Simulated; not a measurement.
# MnPt3: from the listed structure to its properties, part 2 of 2

Aim: for MnPt3, find the equilibrium cell and compute bands, density of states and charges.

DFT r2SCAN, scalar-relativistic, plane waves, PAW. Earlier steps stand in the parts before.

### 4 The same system, input altered

Input file input.yaml:

```yaml
crystal:
  lattice:
    - [3.9092398448, 0.0, 0.0]
    - [0.0, 3.9092398448, 0.0]
    - [0.0, 0.0, 3.9092398448]
  atoms:
    - { symbol: Mn, position: [0.0, 0.0, 0.0], spin: 4.45 }
    - { symbol: Pt, position: [0.0, 0.5, 0.5], spin: 0.27 }
    - { symbol: Pt, position: [0.5, 0.0, 0.5], spin: 0.27 }
    - { symbol: Pt, position: [0.5, 0.5, 0.0], spin: 0.27 }
basis:
  ecutwfc: 500
  ecutrho_ratio: 0
kpoints:
  mp_grid: { grid: [12, 12, 12] }
hamiltonian:
  xc: r2scan
scf:
  occupations: { method: gaussian, width: 0.1 }
  max_iter: 50
output:
  forces: true
  eigenvalues: true
  stress: true
magnetization:
  spin_polarized: true
```

Run with:

```
$ dft run input.yaml --threads 1 --pin off --max-ram 2560MiB --backend cpu --events-out ev --progress --plain --runs-dir out
```

The program printed:

```text
Error: invalid value for `basis.ecutrho_ratio`: must be in [1, 1024]; got 0
```

Run time: 0.3 s. Hardware: 1 thread of Intel Xeon Platinum 8259CL at 2.50GHz (Skylake/Cascade Lake), shared host; peak memory 0.1 GiB.

### 5 What went wrong

The program refused the input before any cycle. The line that matters: «invalid value for `basis.ecutrho_ratio`: must be in [1, 1024]; got 0»

Look at the input: basis.ecutrho_ratio is 0. The program checks this value's range before starting, and it fails the check.

Remedy: delete basis.ecutrho_ratio (the default then holds).

### 6 Static run: bands, density of states and charges

Input file input.yaml:

```yaml
crystal:
  lattice:
    - [3.9092398448, 0.0, 0.0]
    - [0.0, 3.9092398448, 0.0]
    - [0.0, 0.0, 3.9092398448]
  atoms:
    - { symbol: Mn, position: [0.0, 0.0, 0.0], spin: 4.46 }
    - { symbol: Pt, position: [0.0, 0.5, 0.5], spin: 0.21 }
    - { symbol: Pt, position: [0.5, 0.0, 0.5], spin: 0.21 }
    - { symbol: Pt, position: [0.5, 0.5, 0.0], spin: 0.21 }
basis:
  ecutwfc: 500
kpoints:
  mp_grid: { grid: [12, 12, 12] }
  band_path:
    path:
      - [[0.0, 0.0, 0.0], [0.0, 0.5, 0.0], [0.5, 0.5, 0.0], [0.0, 0.0, 0.0], [0.5, 0.5, 0.5], [0.0, 0.5, 0.0]]
      - [[0.5, 0.5, 0.5], [0.5, 0.5, 0.0]]
    npoints: 14
hamiltonian:
  xc: r2scan
scf:
  occupations: { method: gaussian, width: 0.1 }
  n_extra_bands: 10
output:
  forces: true
  stress: true
  eigenvalues: true
  populations: true
  dos: { projected: true, de: 0.02, nscf_kmesh: { grid: [18, 18, 18] } }
  bader: true
  write_density: true
  write_potential: true
  elf: true
  volumetric_format: npy
magnetization:
  spin_polarized: true
checkpoint:
  read: start.run
  write: ck
  compress: false
  write_wavefunctions: false
  write_every: 100000
```

Run with:

```
$ dft run input.yaml --threads 1 --pin off --max-ram 2560MiB --backend cpu --events-out ev --progress --plain --runs-dir out
```

The program printed:

```text
Warning: checkpoint.read: spin seed differs: saved 798f0cff7480…, current 395214e6730f…; the loaded state replaces the seed-built initial guess (but the starting_ns of a DFT+U solve that opens without the state's occupation matrices), so the run may converge into the producing seed's basin, or, where the symmetry group that follows from this deck's starting moments and starting_ns does not hold the saved magnetisation, lose that magnetisation at its first build. Where atoms have moved since the state was saved, this difference can also decide whether moments are moved with them. A self-consistent run of this deck without the state starts from its starting moments and, under a DFT+U term, its starting_ns
Warning: RAYON_NUM_THREADS=1 ignored (pool sized by the plan → 1); use --threads N
scf.n_extra_bands = 10 over 35 filled bands (N_el = 69.0): the run solves 45 bands
[... 10 set-up lines as earlier in the session ...]
Crystal: 4 atoms, lattice volume = 59.742 Å³
Basis set: ecut = 500 eV, 1503 PW (Γ), exchange–correlation on 120×120×120 points (64 copies of the dense FFT grid, shifted against one another)
Bands: 45, of which v1, the nominal top of the filled ones, is band 35 counted from 1 (34 counted from 0)
[... 2 set-up lines as earlier in the session ...]
Magnetic group: BNS 221.92 (UNI 1594), of the structure as read, at distance tolerance 3.9e-5 Å
k-points: 84 of 1728
[... 7 set-up lines as earlier in the session ...]
Initial density: read from a saved state, or passed on in memory by an earlier SCF of this step, an earlier step, the calling program or the single point that the run made first
Stability of the state it starts from, as read at its close in the collinear treatment: not read, because the mixer in use, unlike msr1, does not test its closes by its own steps (another_mixer); its run was given moments
Starting moments: Σ|m| = 5.09 μB on 4 of 4 sites; this step starts from the density that it was given
[... 2 set-up lines as earlier in the session ...]
iter 1 solved again at ethr=1.98e-8 eV; its pass at ethr=3.10e-3 eV (dr2=1.37e-5 eV) is discarded
SCF iter   1: F=—  HF=-41516.428053 eV  |F-HF|=—  |Δ(HF+E_count)|=         —  Δρ=4.23e-7 (↑4.23e-7 ↓3.14e-7)  dr2=9.34e-11  dr2_τ=2.75e-12  dr2_m=5.58e-11  M=4.574 μB ∫|m|=4.968 μB  β_m=1.20  ethr=1.98e-8  ⟨swp⟩=3.9  Hψ=51124  notcnv=0
eigensolver tolerance schedule: the retry pair's looser diagonalisation over-reported the residual by 146423.30 of it (diagonalisation noise at 14.76 of the residual, at the tolerance the schedule requests for it); recorded, not acted on — ethr = c·dr2/N_el stays at c = 1.0e-1
preconditioner: auto → Kerker (q_TF=auto, 2.795 Å⁻¹)  [metal: Δε(μ)=0.012 eV  Ē_g=9.948 eV  σ=0.100 eV  W_gap=0.07  n_scr=26 (ndim 8)  ℏωp=29.2 eV  f_vac=0.000  D(μ)=3.05/eV (n_scr^D=26)]
spin=Collinear: Kerker preconditioning applied to the charge; magnetization (m = ρ↑ − ρ↓) channel mixes plain (no charge-response kernel on spin).
SCF iter   2: F=-41516.428052 eV  HF=-41516.428052 eV  |F-HF|=2.18e-11  |Δ(HF+E_count)|=   4.56e-7  Δρ=4.42e-7 (↑4.42e-7 ↓2.83e-7)  dr2=1.25e-11  dr2_τ=3.33e-12  dr2_m=7.14e-11  M=4.574 μB ∫|m|=4.968 μB  ethr=1.00e-12  ⟨swp⟩=9.8  Hψ=46095  notcnv=0
SCF 1 converged in 2 iterations: F = -41516.428052 eV  dr2 = 1.25e-11
this state was not tested for a lower state beside it, because the mixer in use, unlike msr1, does not test its closes by its own steps (another_mixer; see scf.mixing.algorithm and scf.lower_state_search)
NSCF: frozen V_eff on 86 k-points
NSCF: frozen V_eff on 220 k-points
SCF converged after 2 iterations
Magnetization: 4.5744 μB (36.7872 up, 32.2128 down)
Absolute magnetization: 4.9712 μB (∫|ρ↑−ρ↓|, with the PAW one-centre terms)
Spin contamination: 0.2765 ħ² per cell (⟨S²⟩ above its minimum at these occupations)
Per-site moments (μB) at R_I (Å): [(4.057453307220725, 1.1402531264613747), (0.19528270950513985, 1.1402531264613747), (0.19528270950514007, 1.1402531264613747), (0.1952827095051391, 1.1402531264613747)]
Free energy (F): -41516.428052 eV
Harris-Foulkes:  -41516.428052 eV  (|F-HF|=2.18e-11)
Internal energy: -41516.412790 eV  (E = F + TS)
E sigma→0 (E₀):  -41516.420421 eV
Entropy (-TS):   -0.015262 eV (-3.815 meV/atom)
Fermi energy:    21.062221 eV
--- Per-component energies (eV) ---
  E_band       = -715.147671
  E_kinetic    = 2215.465558
  E_local      = -6312.834212  (includes V_loc(G=0)·N_el)
  E_nonlocal   = 855.084057
  E_hartree    = 2420.743094
  E_xc         = -860.344515
  E_vxc        = -1174.994848  (∫ρ·V_xc dr)
  E_paw        = -29754.873357  (= ΣΔE_a)
  E_vpaw       = -1215.540167  (= ΣTr[D̂ρ^β])
  E_aug_tail   = 0.000438  (compensation charges beyond the density's cutoff)
  E_vtau       = 76.185152  (kinetic-family band-sum trace: ∫τ·v_τ [+ j·A + Jᵃ·Aᵃ] dr)
  E_ewald      = -10078.676327
  E_core_change = -0.977526  (= ΣΔE_core)
  E_smearing   = -0.015262  (= −TS)
  E_closure    = 0.000000  (closes the sum)
  Σ components = -41516.428052   (vs F -41516.428052, Δ=0.00e0)
--- Forces (eV/Å), atoms counted from 1 ---
  atom   1  Mn     0.00000000    -0.00000000     0.00000000
  atom   2  Pt    -0.00000000    -0.00000000     0.00000000
  atom   3  Pt     0.00000000    -0.00000000     0.00000000
  atom   4  Pt    -0.00000000    -0.00000000    -0.00000000
  max |Σ_I F_I| component: 5.05e-29 eV/Å
--- Stress (GPa, compression-positive) ---
       -0.044286      -0.000000       0.000000
        0.000000      -0.044286       0.000000
        0.000000       0.000000      -0.044286
  P = ⅓ Tr σ = -0.0443 GPa (-0.443 kbar)
--- Band table (eV; the first three rows and the last of 168) ---
  k-point 0 ↑: bands = ["-79.4785", "-79.4389", "-79.4389", "-63.7077", "-33.3001", "-33.3001", "-33.3001", "-33.0444", "-33.0444", "-33.0444", "-32.9440", "-32.9440", "-32.9440", "-31.1768", "-31.1768", "-31.1768", "11.1151", "13.9449", "14.4497", "14.4497", "14.6687", "14.6687", "14.6687", "17.4239", "17.4239", "17.4239", "19.0430", "19.0430", "20.4047", "20.4047", "20.4601", "20.4601", "20.4601", "21.0747", "21.5892", "21.5892", "21.5892", "23.0017", "23.0017", "23.0017", "29.7504", "29.7504", "31.5526", "32.6407", "32.6407"]
  k-point 1 ↑: bands = ["-79.4779", "-79.4395", "-79.4389", "-63.7077", "-33.2966", "-33.2966", "-33.2942", "-33.0453", "-33.0453", "-33.0446", "-32.9501", "-32.9464", "-32.9464", "-31.1774", "-31.1771", "-31.1771", "11.2088", "14.0052", "14.4805", "14.5217", "14.7034", "14.7235", "14.7235", "17.3718", "17.4634", "17.4634", "18.9950", "19.0589", "20.2328", "20.2328", "20.3128", "20.3774", "20.4575", "20.9935", "21.2177", "21.2177", "21.5895", "22.5346", "23.5555", "23.5555", "29.7016", "29.9561", "31.6902", "32.6920", "32.6920"]
  k-point 2 ↑: bands = ["-79.4761", "-79.4412", "-79.4389", "-63.7077", "-33.2867", "-33.2867", "-33.2771", "-33.0484", "-33.0484", "-33.0453", "-32.9679", "-32.9529", "-32.9529", "-31.1793", "-31.1778", "-31.1778", "11.4852", "14.1768", "14.5652", "14.7310", "14.8053", "14.8874", "14.8874", "17.2228", "17.5813", "17.5813", "18.8570", "19.1040", "19.6082", "19.6082", "20.0497", "20.2854", "20.4507", "20.7152", "20.7152", "20.7715", "21.4603", "21.5901", "24.5683", "24.5683", "29.5658", "29.8909", "32.5740", "32.5740", "32.7071"]
  k-point 83 ↓: bands = ["-79.2803", "-79.2803", "-79.2803", "-58.0044", "-33.2222", "-33.0161", "-33.0161", "-33.0161", "-32.7660", "-32.7660", "-32.7037", "-32.7037", "-32.7037", "-25.5073", "-25.5073", "-25.5073", "14.2645", "14.2645", "14.2645", "14.3503", "17.2574", "17.2574", "17.2574", "18.2179", "18.2179", "18.2179", "19.0427", "19.0427", "20.7401", "20.7401", "20.7401", "20.8154", "21.4463", "21.4463", "21.4463", "23.6708", "23.6708", "23.6708", "24.2831", "24.2831", "27.5353", "27.5353", "27.5353", "30.2239", "36.6238"]
--- Löwdin populations: 4 sites ---
  site symbol       q [e]    m [muB]
     0     Mn     14.3370     4.1406
     1     Pt     18.0071     0.1824
     2     Pt     18.0071     0.1824
     3     Pt     18.0071     0.1824
  spilling = 0.009299 (of n_electrons = 69.000000)
--- Bader charges: 4 sites ---
  site symbol  charge [e]  shift [e]    m [muB]
     0     Mn      1.1231     0.0013     4.0930
     1     Pt     -0.3744     0.0004     0.1605
     2     Pt     -0.3744     0.0004     0.1605
     3     Pt     -0.3744     0.0004     0.1605
  estimated error of the sums over rays = 2.7e-4 e
```

Wall time 2.3 min (1 thread of Intel Xeon Platinum 8259CL at 2.50GHz (Skylake/Cascade Lake), shared host); peak memory 0.98 GiB.

start.run is the saved state of the run that this one goes on from.

Per atom:

```tsv
atom	moment in the atom's sphere (μB)	Löwdin electrons	Bader charge (e)	Bader volume (Å³)
Mn1	4.06	14.34	+1.12	9.5
Pt2	0.20	18.01	-0.37	16.7
Pt3	0.20	18.01	-0.37	16.7
Pt4	0.20	18.01	-0.37	16.7
```

The Löwdin counts miss 0.64 of the 69 electrons, which the atomic orbitals do not span, so they are no charges.

From bands.tsv, the levels nearest the Fermi level at the path's corners, in eV from the Fermi level:

```
point  band 34 up  band 35 up  band 36 up  band 32 dn  band 37 up  band 33 dn  band 38 up  band 34 dn
    Γ        0.01        0.53        0.53        0.89        0.53        2.01        1.94        2.01
    X       -2.01       -1.64       -0.89       -0.72       -0.64        0.89        0.53        1.66
    M       -2.11       -1.79       -1.63       -1.50        0.39       -0.90        1.45        2.06
    Γ        0.01        0.53        0.53        0.89        0.53        2.01        1.94        2.01
    R       -0.41       -0.41       -0.41       -0.25       -0.05        0.38        0.05        0.38
    X       -2.01       -1.64       -0.89       -0.72       -0.64        0.89        0.53        1.66
    R       -0.41       -0.41       -0.41       -0.25       -0.05        0.38        0.05        0.38
    M       -2.11       -1.79       -1.63       -1.50        0.39       -0.90        1.45        2.06
```

States per cell in windows of 1 eV, from dos.tsv and pdos.tsv (zero at the Fermi level):

| from | to | total | Mn 3d | Pt 6s | Pt 5d |
| --- | --- | --- | --- | --- | --- |
| -8 | -7 | 0.88 | 0.02 | 0.57 | 0.21 |
| -7 | -6 | 3.17 | 0.23 | 0.69 | 2.03 |
| -6 | -5 | 5.50 | 0.41 | 0.37 | 4.57 |
| -5 | -4 | 4.93 | 0.55 | 0.15 | 4.09 |
| -4 | -3 | 6.46 | 1.36 | 0.25 | 4.64 |
| -3 | -2 | 6.09 | 1.46 | 0.22 | 4.25 |
| -2 | -1 | 5.24 | 0.74 | 0.14 | 4.20 |
| -1 | 0 | 4.18 | 0.75 | 0.17 | 2.93 |
| 0 | 1 | 1.70 | 0.12 | 0.15 | 1.26 |
| 1 | 2 | 1.20 | 0.46 | 0.16 | 0.29 |
| 2 | 3 | 4.13 | 2.49 | 0.43 | 0.80 |
| 3 | 4 | 1.30 | 0.62 | 0.18 | 0.17 |
| 4 | 5 | 1.30 | 0.41 | 0.24 | 0.12 |
| 5 | 6 | 1.00 | 0.11 | 0.31 | 0.08 |

A further 33 or so states lie below the table's range.

Density in a lattice plane of the grid's cell (edges 3.91 and 3.91 Å, at 0.000 of the third edge), which holds Mn and Pt.

Values in e/Å³, 12 rows by 12 columns:
```
15.72  8.70  1.88  0.31  0.18  0.17  0.17  0.17  0.18  0.31  1.88  8.70
 3.20  1.88  0.58  0.26  0.25  0.29  0.31  0.29  0.25  0.26  0.58  1.88
 0.36  0.31  0.26  0.30  0.47  0.73  0.91  0.73  0.47  0.30  0.26  0.31
 0.17  0.18  0.25  0.47  1.36  3.28  4.50  3.28  1.36  0.47  0.25  0.18
 0.14  0.17  0.29  0.73  3.28  7.58  9.69  7.58  3.28  0.73  0.29  0.17
 0.14  0.17  0.31  0.91  4.50  9.69 11.90  9.69  4.50  0.91  0.31  0.17
 0.14  0.17  0.29  0.73  3.28  7.58  9.69  7.58  3.28  0.73  0.29  0.17
 0.17  0.18  0.25  0.47  1.36  3.28  4.50  3.28  1.36  0.47  0.25  0.18
 0.36  0.31  0.26  0.30  0.47  0.73  0.91  0.73  0.47  0.30  0.26  0.31
 3.20  1.88  0.58  0.26  0.25  0.29  0.31  0.29  0.25  0.26  0.58  1.88
15.72  8.70  1.88  0.31  0.18  0.17  0.17  0.17  0.18  0.31  1.88  8.70
28.59 15.72  3.20  0.36  0.17  0.14  0.14  0.14  0.17  0.36  3.20 15.72
```
Columns run along the first of these edges and rows up along the second, over one cell in 12 and 12 even steps from the bottom left corner. Atoms in the plane (fractional): Mn at (0.00, 0.00), Pt at (0.50, 0.50).

ELF in the same plane.

Values, 12 rows by 12 columns:
```
0.80 0.68 0.37 0.12 0.17 0.19 0.19 0.19 0.17 0.12 0.37 0.68
0.48 0.37 0.18 0.16 0.25 0.26 0.25 0.26 0.25 0.16 0.18 0.37
0.13 0.12 0.16 0.28 0.32 0.34 0.36 0.34 0.32 0.28 0.16 0.12
0.13 0.17 0.25 0.32 0.44 0.56 0.60 0.56 0.44 0.32 0.25 0.17
0.16 0.19 0.26 0.34 0.56 0.67 0.67 0.67 0.56 0.34 0.26 0.19
0.16 0.19 0.25 0.36 0.60 0.67 0.66 0.67 0.60 0.36 0.25 0.19
0.16 0.19 0.26 0.34 0.56 0.67 0.67 0.67 0.56 0.34 0.26 0.19
0.13 0.17 0.25 0.32 0.44 0.56 0.60 0.56 0.44 0.32 0.25 0.17
0.13 0.12 0.16 0.28 0.32 0.34 0.36 0.34 0.32 0.28 0.16 0.12
0.48 0.37 0.18 0.16 0.25 0.26 0.25 0.26 0.25 0.16 0.18 0.37
0.80 0.68 0.37 0.12 0.17 0.19 0.19 0.19 0.17 0.12 0.37 0.68
0.90 0.80 0.48 0.13 0.13 0.16 0.16 0.16 0.13 0.13 0.48 0.80
```
Columns run along the first of these edges and rows up along the second, over one cell in 12 and 12 even steps from the bottom left corner. Atoms in the plane (fractional): Mn at (0.00, 0.00), Pt at (0.50, 0.50).

Both are smooth fields of the valence electrons: close to the nuclei they are not physical.

Spin density (up less down) in a lattice plane of the grid's cell (edges 3.91 and 3.91 Å, at 0.000 of the third edge), which holds Mn and Pt.

Ten even steps from ' ' (-0.01 e/Å³) to '@' (8.53 e/Å³):
```
##**==::                                  ::==**
==--::..                                  ..::--
....                                          ..
                                                
                                                
                                                
                                                
                                                
                                                
                                                
                                                
                                                
                                                
                                                
                                                
                                                
....                                          ..
==--::..                                  ..::--
##**==::                                  ::==**
@@%%++::..                              ..::++%%
```
Columns run along the first of these edges and rows up along the second, over one cell in 24 and 20 even steps from the bottom left corner. Atoms in the plane (fractional): Mn at (0.00, 0.00), Pt at (0.50, 0.50).

### 7 Outcome

What follows sums up all 2 parts. Changes of volume or cell count from the first structure of part 1.

```
                                                               quantity                                                                      value
                                                           relaxed cell  a = 3.909 Å, b = 3.909 Å, c = 3.909 Å, α = 90.00°, β = 90.00°, γ = 90.00°
                                                   space group (0.01 Å)                                                            Pm-3m (No. 221)
                                                                 volume                                                              14.94 Å³/atom
formation energy (elements from runs with the same settings, not shown)                                                              -0.54 eV/atom
                                                           total moment                                                               4.57 μB/cell
                                                                    gap                                                               none (metal)
                                              states at the Fermi level                                                       2.94 per eV per cell
                                                          Bader charges                                                       Mn +1.12, Pt -0.37 e
                      step 4, run with ecutrho_ratio 0 (against step 3)                                                                    refused
```

Relaxation raised the volume by 0.9 %. Bands cross the Fermi level: a metal at this level of theory. Of the projected weight within 0.25 eV of the Fermi level, the largest part is Pt 5d (83 %). Charge transfer between the atoms is strong (Bader charges up to 1.1 e). The magnetic state reached may not be the lowest one. Spin-orbit coupling is left out, which matters for the bands of Pt.
